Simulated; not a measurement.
# LaI2: response to strain

LaI2 is deformed so: zz strain of +1 %. What stress and forces result, by LAPW, PAW and all-electron datasets made for the crystal?

Program: an electronic-structure code. Level of theory: DFT PBEsol, scalar-relativistic. These are calculated values, not measurements.

### Step 1. Starting point

It takes space group I4/mmm (No. 139, tetragonal). The conventional cell has a = 3.922 Å, b = 3.922 Å, c = 13.970 Å, α = 90.00°, β = 90.00°, γ = 90.00°. Around La (site symmetry 4/mmm) lie 8 I at 3.35 Å. Around I (site symmetry 4mm) lie 4 La at 3.35 Å.

As a file:

```
CELL_PARAMETERS angstrom
-1.96100 1.96100 6.98500
1.96100 -1.96100 6.98500
1.96100 1.96100 -6.98500
ATOMIC_POSITIONS crystal
La 0.00000 0.00000 0.00000
I 0.36500 0.36500 0.00000
I 0.63500 0.63500 0.00000
```

Atoms are numbered in the order of the input: La1, I2, I3.

### Step 2. The deformed structure

Space group I4/mmm before, I4/mmm after.

### Step 3. All-electron LAPW

Contents of input.yaml:

```yaml
crystal:
  lattice:
    - [-1.961, 1.961, 7.05485]
    - [1.961, -1.961, 7.05485]
    - [1.961, 1.961, -7.05485]
  atoms:
    - { symbol: La, position: [0.0, 0.0, 0.0] }
    - { symbol: I, position: [0.365, 0.365, 0.0] }
    - { symbol: I, position: [0.635, 0.635, 0.0] }
kpoints:
  mp_grid: { grid: [9, 9, 9] }
  band_path:
    path:
      - [0.0, 0.0, 0.0]
      - [0.0, 0.0, 0.5]
      - [0.25, 0.25, 0.25]
      - [0.0, 0.5, 0.0]
      - [0.0, 0.0, 0.0]
      - [0.5, 0.5, -0.5]
      - [0.2693161081, 0.7306838919, -0.2693161081]
      - [-0.2693161081, 0.2693161081, 0.2693161081]
      - [0.0, 0.0, 0.0]
    npoints: 5
scf:
  occupations: { method: fermi_dirac, width: 0.02 }
hamiltonian:
  xc: pbesol
  pseudopotentials: { kind: all_electron, lapw: { basis_error: 0.001 } }
output:
  forces: true
  stress: true
  eigenvalues: true
```

The run is started by

```sh
$ dft run input.yaml --threads 1 --pin off --max-ram 4096MiB --backend cpu --events-out ev --progress --plain --runs-dir out
```

The log of the run, cut to the lines that bear on the results:

```text
LAPW: plane waves up to 6.155 Å⁻¹, error target 1.0e-3 eV per atom; small_component_spin mean_spin; I in spheres of 1.672 Å, 25 of its electrons in bands, Dirac shells []; La in spheres of 1.693 Å, 29 of its electrons in bands, Dirac shells []
[...]
Pseudopotentials: kind: all_electron
Pseudopotential: La, LAPW, valence charge 29, Koelling and Harmon's equation, gaussian nucleus
Pseudopotential: I, LAPW, valence charge 25, Koelling and Harmon's equation, gaussian nucleus
Functional definition: PBEsol
[...]
Crystal: 3 atoms, lattice volume = 108.518 Å³
Basis set: ecut = 144.35729226401614 eV, 417 PW (Γ), FFT grids on a1+a3, a2+a3, a3, exchange–correlation at level 2
Bands: 48, of which v1, the nominal top of the filled ones, is band 40 counted from 1 (39 counted from 0)
Symmetry: 16 space group operations
Space group: I4/mmm (ITA 139), of the structure as read, at distance tolerance 4.8e-5 Å
k-points: 75 of 729
[...]
SCF iter   1: F=—  HF=-618146.805962 eV  |F-HF|=—  |Δ(HF+E_count)|=         —  Δρ=1.52e-2  dr2=1.98e0  ethr=2.50e-3  ⟨swp⟩=2.0  Hψ=22428  notcnv=0
[...]
the basis was enlarged: its passes take 425.8 KiB over the memory plan, 1 of 1 planned eigensolver slots
[...]
SCF iter   9: F=-618146.361364 eV  HF=-618146.361364 eV  |F-HF|=2.33e-10  |Δ(HF+E_count)|=   2.22e-8  Δρ=2.33e-6  dr2=2.70e-9  ethr=4.04e-11  ⟨swp⟩=2.9  Hψ=11305  notcnv=0
[...]
NSCF: frozen V_eff on 41 k-points
SCF converged after 9 iterations
Free energy (F): -618146.361364 eV
[...]
E sigma→0 (E₀):  -618146.360605 eV
Entropy (-TS):   -0.001519 eV (-0.506 meV/atom)
Fermi energy:    11.932880 eV
[...]
--- Forces (eV/Å), atoms counted from 1 ---
  atom   1  La     0.00000000     0.00000000     0.00000000
  atom   2  I      0.00000000    -0.00000000     0.28104852
  atom   3  I      0.00000000     0.00000000    -0.28104852
[...]
--- Stress (GPa, compression-positive) ---
       -1.497640      -0.000000       0.000000
       -0.000000      -1.497640      -0.000000
        0.000000      -0.000000      -1.518230
  P = ⅓ Tr σ = -1.5045 GPa (-15.045 kbar)
--- Band table (eV; the first three rows and the last of 75) ---
[...]
```

It took 25 s on 1 thread of Intel Xeon Platinum 8559C (Emerald Rapids), shared host; peak memory 0.58 GiB.

Result: pressure -1.50 GPa; no gap; largest force 0.281 eV/Å.

### Step 4. Frozen-core PAW

Contents of input.yaml:

```yaml
crystal:
  lattice:
    - [-1.961, 1.961, 7.05485]
    - [1.961, -1.961, 7.05485]
    - [1.961, 1.961, -7.05485]
  atoms:
    - { symbol: La, position: [0.0, 0.0, 0.0] }
    - { symbol: I, position: [0.365, 0.365, 0.0] }
    - { symbol: I, position: [0.635, 0.635, 0.0] }
kpoints:
  mp_grid: { grid: [9, 9, 9] }
scf:
  occupations: { method: fermi_dirac, width: 0.02 }
hamiltonian:
  xc: pbesol
  pseudopotentials: { kind: paw }
output:
  forces: true
  stress: true
  eigenvalues: true
  efg: { contact_densities: true }
```

The run is started by

```sh
$ dft run input.yaml --threads 1 --pin off --max-ram 4096MiB --backend cpu --events-out ev --progress --plain --runs-dir out
```

The log of the run, cut to the lines that bear on the results:

```text
[...]
I, La: output.efg is read without spin–orbit coupling, which moves field gradients at and beside such atoms by some per cent and up to a factor of two; PAW files take it under magnetization.noncollinear and magnetization.spin_orbit
[...]
Pseudopotentials: kind: paw
Pseudopotential: La, paw, valence charge 11, recommended cutoff 420 eV (normal)
Pseudopotential: I, paw, valence charge 17, recommended cutoff 420 eV (normal)
[... 1 set-up line as earlier in the session ...]
[...]
Crystal: 3 atoms, lattice volume = 108.518 Å³
Basis set: ecut = 420 eV, 2155 PW (Γ), FFT grids on a1+a3, a2+a3, a3, exchange–correlation on 54×54×108 points (8 copies of the dense FFT grid, shifted against one another)
Bands: 27, of which v1, the nominal top of the filled ones, is band 23 counted from 1 (22 counted from 0)
[... 1 set-up line as earlier in the session ...]
[...]
  atom   2  I      0.00000000    -0.00000000     0.28350272
  atom   3  I      0.00000000    -0.00000000    -0.28350272
[...]
--- Stress (GPa, compression-positive) ---
       -1.515756      -0.000000       0.000000
       -0.000000      -1.515756      -0.000000
        0.000000       0.000000      -1.536876
  P = ⅓ Tr σ = -1.5228 GPa (-15.228 kbar)
--- PAW observables at the nuclei: V_zz in 10²¹ V/m², potentials from the cell's mean, atoms counted from 1 ---
  atom   1  La V_zz =    +6.558100   η = 0.0000   by run symmetry: allowed
            electrostatic potential = -9873.263385 V   contact ρ = 2244005.751179 e/Å³
  atom   2  I  V_zz =    -2.903636   η = 0.0000   by run symmetry: allowed
            electrostatic potential = -8889.992072 V   contact ρ = 1601680.302894 e/Å³
  atom   3  I  V_zz =    -2.903636   η = 0.0000   by run symmetry: allowed
            electrostatic potential = -8889.992072 V   contact ρ = 1601680.302894 e/Å³
--- Band table (eV; the first three rows and the last of 75) ---
[... band rows left out ...]
[...]
```

Wall time 8.7 s (1 thread of Intel Xeon Platinum 8559C (Emerald Rapids), shared host); peak memory 0.6 GiB.

In short: pressure -1.52 GPa; no gap; largest force 0.284 eV/Å; Vzz La1 6.56 (η = 0.00), I2 -2.90 (η = 0.00) (10²¹ V/m²).

### Step 5. All-electron PAW on datasets made for the crystal

input.yaml, as its differences from that of step 4:

```diff
@@ -15,3 +15,3 @@
   xc: pbesol
-  pseudopotentials: { kind: paw }
+  pseudopotentials: { kind: all_electron, datasets: crystal }
 output:
```

The run is started by

```sh
$ dft run input.yaml --threads 1 --pin off --max-ram 4096MiB --backend cpu --events-out ev --progress --plain --runs-dir out
```

The log of the run, cut to the lines that bear on the results:

```text
[...]
band count auto-derived: 26 (N_el = 25.0; filled up to band 13; 17 by the electrons, moments and atoms)
I, La: output.efg is read without spin–orbit coupling, which moves field gradients at and beside such atoms by some per cent and up to a factor of two; PAW files take it under magnetization.noncollinear and magnetization.spin_orbit
[...]
[... 1 set-up line as earlier in the session ...]
Pseudopotential: La, paw, valence charge 11, recommended cutoff 260 eV (normal), Koelling and Harmon's equation, gaussian nucleus
Pseudopotential: I, paw, valence charge 17, recommended cutoff 260 eV (normal), Koelling and Harmon's equation, gaussian nucleus
[... 1 set-up line as earlier in the session ...]
[...]
Crystal: 3 atoms, lattice volume = 108.518 Å³
Basis set: ecut = 260 eV, 1039 PW (Γ), FFT grids on a1+a3, a2+a3, a3, exchange–correlation on 48×48×80 points (8 copies of the dense FFT grid, shifted against one another)
[...]
  atom   3  I     -0.00000000     0.00000000    -0.28099180
[...]
--- Stress (GPa, compression-positive) ---
       -1.499934      -0.000000      -0.000000
       -0.000000      -1.499934       0.000000
       -0.000000       0.000000      -1.520682
  P = ⅓ Tr σ = -1.5069 GPa (-15.069 kbar)
  It holds what live shells' own plane waves past their cutoff add
--- PAW observables at the nuclei: V_zz in 10²¹ V/m², potentials from the cell's mean, atoms counted from 1 ---
  atom   1  La V_zz =    +6.784036   η = 0.0000   by run symmetry: allowed
            electrostatic potential = -9871.138977 V   contact ρ = 2243554.287702 e/Å³
  atom   2  I  V_zz =    -2.908965   η = 0.0000   by run symmetry: allowed
            electrostatic potential = -8887.979003 V   contact ρ = 1601474.398871 e/Å³
  atom   3  I  V_zz =    -2.908965   η = 0.0000   by run symmetry: allowed
            electrostatic potential = -8887.979003 V   contact ρ = 1601474.398871 e/Å³
--- Band table (eV; the first three rows and the last of 75) ---
[... band rows left out ...]
[...]
```

Run time: 18 s. Hardware: 1 thread of Intel Xeon Platinum 8559C (Emerald Rapids), shared host; peak memory 0.96 GiB.

Result: pressure -1.51 GPa; no gap; largest force 0.281 eV/Å; Vzz La1 6.78 (η = 0.00), I2 -2.91 (η = 0.00) (10²¹ V/m²).

### Step 6. Stress and forces compared

Stress (GPa, compression positive):

| method | xx | yy | zz | yz | xz | xy |
| --- | --- | --- | --- | --- | --- | --- |
| LAPW | -1.50 | -1.50 | -1.52 | 0.00 | 0.00 | 0.00 |
| PAW | -1.52 | -1.52 | -1.54 | 0.00 | 0.00 | 0.00 |
| crystal datasets | -1.50 | -1.50 | -1.52 | 0.00 | 0.00 | 0.00 |

Forces (eV/Å):

| atom | LAPW x | LAPW y | LAPW z | PAW x | PAW y | PAW z | crystal datasets x | crystal datasets y | crystal datasets z |
| --- | --- | --- | --- | --- | --- | --- | --- | --- | --- |
| La1 | 0.000 | 0.000 | 0.000 | 0.000 | 0.000 | 0.000 | 0.000 | 0.000 | 0.000 |
| I2 | 0.000 | 0.000 | 0.281 | 0.000 | 0.000 | 0.284 | 0.000 | 0.000 | 0.281 |
| I3 | 0.000 | 0.000 | -0.281 | 0.000 | 0.000 | -0.284 | 0.000 | 0.000 | -0.281 |

| method | pressure (GPa) | largest force (eV/Å) | Vzz La1 (10²¹ V/m²) | Vzz I2 (10²¹ V/m²) | SCF cycles, by the record's count |
| --- | --- | --- | --- | --- | --- |
| LAPW | -1.50 | 0.281 | – | – | 9 |
| PAW | -1.52 | 0.284 | 6.56 | -2.90 | 7 |
| crystal datasets | -1.51 | 0.281 | 6.78 | -2.91 | 9 |

### Step 7. Outcome

```
                                 quantity                                              value
                                 pressure  LAPW -1.50, PAW -1.52, crystal datasets -1.51 GPa
largest shear or deviatoric stress (LAPW)                                           0.01 GPa
```

In words: The largest part of the stress beyond the pressure is 0.01 GPa in size, in the zz component; the atoms are carried along and not relaxed. No run of the undeformed cell stands beside it, so pressure and stress hold what the given cell had before the change, as far as its symmetry allows. PAW: stress within 0.02 GPa of LAPW, forces within 3 meV/Å. Crystal datasets: stress within 0.01 GPa of LAPW, forces within 1 meV/Å. Spin-orbit coupling is left out, though the cell holds La; in elements this heavy it can shift bands and gaps by tenths of an eV.
